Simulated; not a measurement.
# C2H8Al2Cl2: one molecule under many settings

Aim: run C2H8Al2Cl2 under a spread of inputs, and see what each costs and gives.

The runs use an electronic-structure code, Gaussian basis; the settings change from run to run.

## (1) The molecule

An earlier PBE0-D4 in a triple-zeta def2 set relaxation fixed the geometry.

SMILES `[CH3][Al@H-]1[Cl+][Al@@H-]([CH3])[Cl+]1`, 14 atoms, charge 0, spin multiplicity 1.

Atoms are counted from 1 here; the program's logs count them from 0.

Bond lengths: C1–Al2 1.939 Å, C1–H7 1.093 Å, C1–H8 1.094 Å, C1–H9 1.094 Å, Al2–Cl3 2.307 Å, Al2–Cl6 2.307 Å, Al2–H10 1.576 Å, Cl3–Al4 2.307 Å, Al4–C5 1.939 Å, Al4–Cl6 2.307 Å, Al4–H11 1.576 Å, C5–H12 1.093 Å, C5–H13 1.094 Å, C5–H14 1.094 Å. Angles: Al2–C1–H7 111.8°, Al2–C1–H8 111.1°, Al2–C1–H9 111.1°, H7–C1–H8 107.7°, H7–C1–H9 107.7°, H8–C1–H9 107.3°, C1–Al2–Cl3 108.8°, C1–Al2–Cl6 108.8°, C1–Al2–H10 127.6°, Cl3–Al2–Cl6 90.7°, Cl3–Al2–H10 107.4°, Cl6–Al2–H10 107.4°, Al2–Cl3–Al4 89.0°, Cl3–Al4–C5 108.8°, Cl3–Al4–Cl6 90.7°, Cl3–Al4–H11 107.4°, C5–Al4–Cl6 108.7°, C5–Al4–H11 127.6° and more.

## (2) CCSD(T)/6-31++G**

File in.yaml:

```yaml
crystal:
  periodic: [false, false, false]
  atoms:
    - {symbol: C, position_ang: [-1.421170, 1.703455, -1.195318]}
    - {symbol: Al, position_ang: [-1.034045, 1.414849, 0.682940]}
    - {symbol: Cl, position_ang: [1.246295, 1.184551, 0.943305]}
    - {symbol: Al, position_ang: [0.945823, -1.087002, 1.208881]}
    - {symbol: C, position_ang: [1.496498, -1.983461, -0.420267]}
    - {symbol: Cl, position_ang: [-1.344923, -0.818489, 1.169453]}
    - {symbol: H, position_ang: [-0.910236, 0.975690, -1.831313]}
    - {symbol: H, position_ang: [-2.494390, 1.622811, -1.393182]}
    - {symbol: H, position_ang: [-1.105911, 2.702101, -1.512856]}
    - {symbol: H, position_ang: [-1.566773, 2.242538, 1.913660]}
    - {symbol: H, position_ang: [1.351619, -1.445287, 2.688917]}
    - {symbol: H, position_ang: [1.061434, -1.515825, -1.307525]}
    - {symbol: H, position_ang: [2.584822, -1.961716, -0.532488]}
    - {symbol: H, position_ang: [1.190957, -3.034207, -0.414207]}
basis:
  gaussian: {orbitals: "6-31++G**"}
hamiltonian: {xc: {name: HF}}
correlation: {method: ccsd_t}
```

On the command line:

```bash
$ dft run in.yaml --threads 2 --pin off --events-out ev --progress --plain --max-ram 31744MiB --backend cuda --devices 0, --max-vram 18GiB
```

The log of the run:

```text
Functional definition: HF
  name "HF"
  cite "Fock, Z. Phys. 61, 126 (1930) doi:10.1007/BF01340294"
  parent pbe
  exchange = exact_x
  correlation = 0
1546 factors; integrals over basis functions are off by at most 1.1e-3 eV
mean field evaluation 1: about -40359.2961 eV, gradient 4.2e1 eV
mean field evaluation 2: about -40359.3686 eV, gradient 4.2e1 eV
mean field evaluation 4: about -40364.1891 eV, gradient 3.0e0 eV
mean field evaluation 8: about -40364.2392 eV, gradient 1.2e-1 eV
mean field evaluation 16: about -40364.1517 eV, gradient 4.4e-1 eV
mean field -40364.23926824 eV, -1483.3584332439 hartree, gradient 4.8e-6 eV, S^2 0.000000; 0 other end points of the search recorded, 0 dependent functions left out
22 core orbitals not correlated: weight in the atoms' cores, before any rotation towards them, 1.000 or more for the frozen orbitals, at most 0.000 for the correlated occupied ones
reference -40364.23926824 eV, -1483.3584332439 hartree; 18, 18 occupied and 138, 138 virtual orbitals, 1546 factors
second order -18.95078122 eV of doubles, -0.00000000 eV of singles
cycle   1  -20.38360390 eV  change    -1.4e0 eV  update   8.9e-2
cycle   2  -20.88944614 eV  change   -5.1e-1 eV  update   2.7e-2
cycle   3  -20.94980835 eV  change   -6.0e-2 eV  update   8.6e-3
cycle   4  -20.94759940 eV  change    2.2e-3 eV  update   2.1e-3
cycle   5  -20.94680369 eV  change    8.0e-4 eV  update   5.8e-4
cycle   6  -20.94678143 eV  change    2.2e-5 eV  update   1.8e-4
cycle   7  -20.94681324 eV  change   -3.2e-5 eV  update   5.4e-5
cycle   8  -20.94682912 eV  change   -1.6e-5 eV  update   1.7e-5
perturbative correction -0.55691486 eV, -0.0204662436 hartree
Total energy: -40385.74301222 eV, -1484.1486812594 hartree
```

It took 1.8 s on 1 × H100 (card shared with other runs) with 2 threads of AMD EPYC 7R13, shared host; peak host memory 0.8 GiB.

T1 0.009.

## (3) revPBE0/def2-SVPD

Set apart from the defaults: charge +1, multiplicity 2, finite nuclei, a point charge of 1.00 e beside it.

in.yaml, as its differences from that of step 2:

```diff
@@ -18,4 +18,6 @@
 basis:
-  gaussian: {orbitals: "6-31++G**"}
-hamiltonian: {xc: {name: HF}}
-correlation: {method: ccsd_t}
+  gaussian: {orbitals: def2-SVPD, nuclear_model: gaussian, point_charges: [{charge: 1.00, position_ang: [5.582, 0.857, -0.361]}]}
+total_charge: 1
+magnetization: {spin_polarized: true, initial_magnetization: 1}
+hamiltonian: {xc: {name: revPBE0}}
+output: {forces: true}
```

On the command line:

```bash
$ dft run in.yaml --threads 2 --pin off --events-out ev --progress --plain --max-ram 31744MiB --backend cpu
```

The log of the run, shortened:

```text
Functional definition: revPBE0
  name "revPBE0"
  cite "Zhang & Yang, Phys. Rev. Lett. 80, 890 (1998) doi:10.1103/PhysRevLett.80.890"
  cite "Adamo & Barone, J. Chem. Phys. 110, 6158 (1999) doi:10.1063/1.478522"
  cite "Perdew, Burke & Ernzerhof, Phys. Rev. Lett. 77, 3865 (1996) doi:10.1103/PhysRevLett.77.3865"
[...]
1950 factors; integrals over basis functions are off by at most 1.3e-3 eV
[...]
mean field -40416.18471641 eV, -1485.2673932541 hartree, gradient 3.1e-5 eV, S^2 0.758316; 1 other end points of the search recorded, 0 dependent functions left out
[...]
reference -40416.18478247 eV, -1485.2673956817 hartree; 40, 39 occupied and 166, 167 virtual orbitals, 1950 factors
Total energy: -40416.18478247 eV, -1485.2673956817 hartree
Atom 0 at    -1.421170     1.703455    -1.195318 Å, force    -0.370106     0.382360    -1.665212 eV/Å
[...]
Atom 4 at     1.496498    -1.983461    -0.420267 Å, force     0.288608    -0.242260    -0.675965 eV/Å
Atom 5 at    -1.344923    -0.818489     1.169453 Å, force     0.062492     0.234902    -0.082802 eV/Å
Atom 6 at    -0.910236     0.975690    -1.831313 Å, force     0.291675    -0.402360     0.180003 eV/Å
Atom 7 at    -2.494390     1.622811    -1.393182 Å, force    -0.375404    -0.101079     0.367304 eV/Å
Atom 8 at    -1.105911     2.702101    -1.512856 Å, force     0.198224     0.378625     0.307870 eV/Å
Atom 9 at    -1.566773     2.242538     1.913660 Å, force    -0.171881     0.308490     0.200262 eV/Å
Atom 10 at     1.351619    -1.445287     2.688917 Å, force     0.144187    -0.031353     0.196638 eV/Å
Atom 11 at     1.061434    -1.515825    -1.307525 Å, force    -0.210172     0.219633    -0.125243 eV/Å
Atom 12 at     2.584822    -1.961716    -0.532488 Å, force     0.296316     0.011406     0.121949 eV/Å
Atom 13 at     1.190957    -3.034207    -0.414207 Å, force    -0.141217    -0.235063     0.219153 eV/Å
Dipole moment:    -0.611444     0.164699    -0.352097 e Å
```

Run time: 41 s. Hardware: 2 threads of AMD EPYC 7R13, shared host; peak memory 1 GiB.

Largest force 1.748 eV/Å, ⟨S²⟩ 0.758.

## (4) r2SCAN0/def2-TZVPD

in.yaml, as its differences from that of step 3:

```diff
@@ -18,6 +18,3 @@
 basis:
-  gaussian: {orbitals: def2-SVPD, nuclear_model: gaussian, point_charges: [{charge: 1.00, position_ang: [5.582, 0.857, -0.361]}]}
-total_charge: 1
-magnetization: {spin_polarized: true, initial_magnetization: 1}
-hamiltonian: {xc: {name: revPBE0}}
-output: {forces: true}
+  gaussian: {orbitals: def2-TZVPD}
+hamiltonian: {xc: {name: r2SCAN0}}
```

On the command line:

```bash
$ dft run in.yaml --threads 2 --pin off --events-out ev --progress --plain --max-ram 31744MiB --backend cuda --devices 0, --max-vram 18GiB
```

The log of the run, shortened:

```text
Functional definition: r2SCAN0
  name "r2SCAN0"
  cite "Bursch, Neugebauer, Ehlert & Grimme, J. Chem. Phys. 156, 134105 (2022) doi:10.1063/5.0086040"
  cite "Furness, Kaplan, Ning, Perdew & Sun, J. Phys. Chem. Lett. 11, 8208 (2020) doi:10.1021/acs.jpclett.0c02405"
  cite "Furness, Kaplan, Ning, Perdew & Sun, J. Phys. Chem. Lett. 11, 9248 (2020) doi:10.1021/acs.jpclett.0c03077"
  parent r2scan
[...]
1960 factors; their error is unknown
[...]
mean field -40445.94197392 eV, -1486.3609522974 hartree, gradient 7.6e-5 eV, S^2 0.000000; 0 other end points of the search recorded, 0 dependent functions left out
reference -40445.94199575 eV, -1486.3609530997 hartree; 40, 40 occupied and 284, 284 virtual orbitals, 1960 factors
Total energy: -40445.94199575 eV, -1486.3609530997 hartree
```

It took 4 s on 1 × H100 (card shared with other runs) with 2 threads of AMD EPYC 7R13, shared host; peak host memory 0.9 GiB.

## (5) B3LYP5/def2-SVP

in.yaml, as its differences from that of step 4:

```diff
@@ -18,3 +18,4 @@
 basis:
-  gaussian: {orbitals: def2-TZVPD}
-hamiltonian: {xc: {name: r2SCAN0}}
+  gaussian: {orbitals: def2-SVP}
+hamiltonian: {xc: {name: B3LYP5}}
+output: {forces: true}
```

On the command line:

```bash
$ dft run in.yaml --threads 2 --pin off --events-out ev --progress --plain --max-ram 31744MiB --backend cpu
```

The log of the run, shortened:

```text
Functional definition: B3LYP5
  name "B3LYP5"
  cite "Stephens, Devlin, Chabalowski & Frisch, J. Phys. Chem. 98, 11623 (1994) doi:10.1021/j100096a001"
  cite "Becke, Phys. Rev. A 38, 3098 (1988) doi:10.1103/PhysRevA.38.3098"
  cite "Lee, Yang & Parr, Phys. Rev. B 37, 785 (1988) doi:10.1103/PhysRevB.37.785"
  cite "Vosko, Wilk & Nusair, Can. J. Phys. 58, 1200 (1980) doi:10.1139/p80-159"
[...]
1342 factors; integrals over basis functions are off by at most 1.3e-3 eV
[...]
mean field -40428.95171355 eV, -1485.7365717452 hartree, gradient 8.3e-5 eV, S^2 0.000000; 0 other end points of the search recorded, 0 dependent functions left out
[...]
reference -40428.95201564 eV, -1485.7365828468 hartree; 40, 40 occupied and 100, 100 virtual orbitals, 1342 factors
Total energy: -40428.95201564 eV, -1485.7365828468 hartree
[...]
Atom 4 at     1.496498    -1.983461    -0.420267 Å, force    -0.055909     0.094441     0.172556 eV/Å
Atom 5 at    -1.344923    -0.818489     1.169453 Å, force    -0.278707    -0.209509     0.052719 eV/Å
Atom 6 at    -0.910236     0.975690    -1.831313 Å, force     0.143142    -0.207529    -0.207367 eV/Å
Atom 7 at    -2.494390     1.622811    -1.393182 Å, force    -0.325568    -0.017500    -0.070505 eV/Å
Atom 8 at    -1.105911     2.702101    -1.512856 Å, force     0.087460     0.303211    -0.107110 eV/Å
Atom 9 at    -1.566773     2.242538     1.913660 Å, force    -0.010553     0.014058    -0.002643 eV/Å
Atom 10 at     1.351619    -1.445287     2.688917 Å, force     0.011201    -0.013436     0.003109 eV/Å
Atom 11 at     1.061434    -1.515825    -1.307525 Å, force    -0.119473     0.124328    -0.277088 eV/Å
Atom 12 at     2.584822    -1.961716    -0.532488 Å, force     0.330432    -0.003915    -0.042526 eV/Å
Atom 13 at     1.190957    -3.034207    -0.414207 Å, force    -0.083960    -0.322704    -0.006355 eV/Å
Dipole moment:     0.012216    -0.043915    -0.254844 e Å
```

Run time: 8 s. Hardware: 2 threads of AMD EPYC 7R13, shared host; peak memory 0.42 GiB.

Largest force 0.429 eV/Å, dipole 1.24 D.

## (6) B3LYP/ANO-RCC-VTZP

Set apart from the defaults: charge +1, multiplicity 2, restricted open-shell orbitals.

in.yaml, as its differences from that of step 5:

```diff
@@ -18,4 +18,5 @@
 basis:
-  gaussian: {orbitals: def2-SVP}
-hamiltonian: {xc: {name: B3LYP5}}
-output: {forces: true}
+  gaussian: {orbitals: ANO-RCC-VTZP}
+total_charge: 1
+magnetization: {spin_polarized: false, initial_magnetization: 1}
+hamiltonian: {xc: {name: B3LYP}}
```

On the command line:

```bash
$ dft run in.yaml --threads 2 --pin off --events-out ev --progress --plain --max-ram 31744MiB --backend cuda --devices 0, --max-vram 18GiB
```

The log of the run, shortened:

```text
Functional definition: B3LYP
  name "B3LYP"
  cite "Stephens, Devlin, Chabalowski & Frisch, J. Phys. Chem. 98, 11623 (1994) doi:10.1021/j100096a001"
  cite "Becke, Phys. Rev. A 38, 3098 (1988) doi:10.1103/PhysRevA.38.3098"
  cite "Lee, Yang & Parr, Phys. Rev. B 37, 785 (1988) doi:10.1103/PhysRevB.37.785"
  cite "Vosko, Wilk & Nusair, Can. J. Phys. 58, 1200 (1980) doi:10.1139/p80-159"
[...]
2344 factors; their error is unknown
[...]
mean field -40546.39710383 eV, -1490.0526102306 hartree, gradient 1.4e-5 eV, S^2 0.750000; 3 other end points of the search recorded, 0 dependent functions left out
reference -40546.39746539 eV, -1490.0526235180 hartree; 40, 39 occupied and 268, 269 virtual orbitals, 2344 factors
Total energy: -40546.39746539 eV, -1490.0526235180 hartree
Relativity: scalar
```

Wall time 16 s (1 × H100 (card shared with other runs) with 2 threads of AMD EPYC 7R13, shared host); peak host memory 1.1 GiB.

## (7) wPBEh/aug-cc-pVTZ

Options: coordinates scaled by 0.92, relativity set to scalar.

File in.yaml:

```yaml
crystal:
  periodic: [false, false, false]
  atoms:
    - {symbol: C, position_ang: [-1.307477, 1.567179, -1.099693]}
    - {symbol: Al, position_ang: [-0.951321, 1.301661, 0.628305]}
    - {symbol: Cl, position_ang: [1.146592, 1.089787, 0.867841]}
    - {symbol: Al, position_ang: [0.870157, -1.000042, 1.112170]}
    - {symbol: C, position_ang: [1.376778, -1.824784, -0.386646]}
    - {symbol: Cl, position_ang: [-1.237329, -0.753010, 1.075897]}
    - {symbol: H, position_ang: [-0.837418, 0.897635, -1.684808]}
    - {symbol: H, position_ang: [-2.294839, 1.492986, -1.281727]}
    - {symbol: H, position_ang: [-1.017438, 2.485933, -1.391827]}
    - {symbol: H, position_ang: [-1.441431, 2.063135, 1.760567]}
    - {symbol: H, position_ang: [1.243489, -1.329664, 2.473803]}
    - {symbol: H, position_ang: [0.976519, -1.394559, -1.202923]}
    - {symbol: H, position_ang: [2.378036, -1.804779, -0.489889]}
    - {symbol: H, position_ang: [1.095680, -2.791470, -0.381070]}
basis:
  gaussian: {orbitals: aug-cc-pVTZ}
hamiltonian: {xc: {name: wPBEh}, pseudopotentials: {relativity: scalar}}
output: {forces: true}
```

Same command.

The log of the run, shortened:

```text
Functional definition: wPBEh
  name "wPBEh"
  cite "Heyd, Scuseria & Ernzerhof, J. Chem. Phys. 118, 8207 (2003) doi:10.1063/1.1564060"
  cite "Krukau, Vydrov, Izmaylov & Scuseria, J. Chem. Phys. 125, 224106 (2006) doi:10.1063/1.2404663"
  cite "Heyd & Scuseria, J. Chem. Phys. 120, 7274 (2004) doi:10.1063/1.1668634"
  cite "Ernzerhof & Perdew, J. Chem. Phys. 109, 3313 (1998) doi:10.1063/1.476928"
  cite "Perdew, Burke & Ernzerhof, Phys. Rev. Lett. 77, 3865 (1996) doi:10.1103/PhysRevLett.77.3865"
  parent pbe
[...]
2368 factors; their error is unknown
206 factors; integrals over basis functions are off by at most 1.2e-6 eV
[...]
mean field -40523.43032989 eV, -1489.2085968558 hartree, gradient 1.3e-5 eV, S^2 0.000000; 0 other end points of the search recorded, 0 dependent functions left out
[...]
Atom 4 at     1.376778    -1.824784    -0.386646 Å, force    -0.074588     0.147303     0.440302 eV/Å
Atom 5 at    -1.237329    -0.753010     1.075897 Å, force    -2.711708    -2.033070     0.537215 eV/Å
Atom 6 at    -0.837418     0.897635    -1.684808 Å, force     1.710416    -2.441213    -2.167312 eV/Å
Atom 7 at    -2.294839     1.492986    -1.281727 Å, force    -3.606620    -0.251089    -0.716405 eV/Å
Atom 8 at    -1.017438     2.485933    -1.391827 Å, force     1.034379     3.355751    -1.117607 eV/Å
Atom 9 at    -1.441431     2.063135     1.760567 Å, force    -0.840439     1.292252     1.814801 eV/Å
Atom 10 at     1.243489    -1.329664     2.473803 Å, force     0.652629    -0.594479     2.211390 eV/Å
Atom 11 at     0.976519    -1.394559    -1.202923 Å, force    -1.453419     1.556747    -3.007585 eV/Å
Atom 12 at     2.378036    -1.804779    -0.489889 Å, force     3.660805     0.036662    -0.419991 eV/Å
Atom 13 at     1.095680    -2.791470    -0.381070 Å, force    -0.997609    -3.547876    -0.023392 eV/Å
Dipole moment:     0.012134    -0.043743    -0.253718 e Å
```

Wall time 12 s (1 × H100 (card shared with other runs) with 2 threads of AMD EPYC 7R13, shared host); peak host memory 1.3 GiB.

Largest force 3.686 eV/Å, dipole 1.24 D.

[end of part 1 of 2]
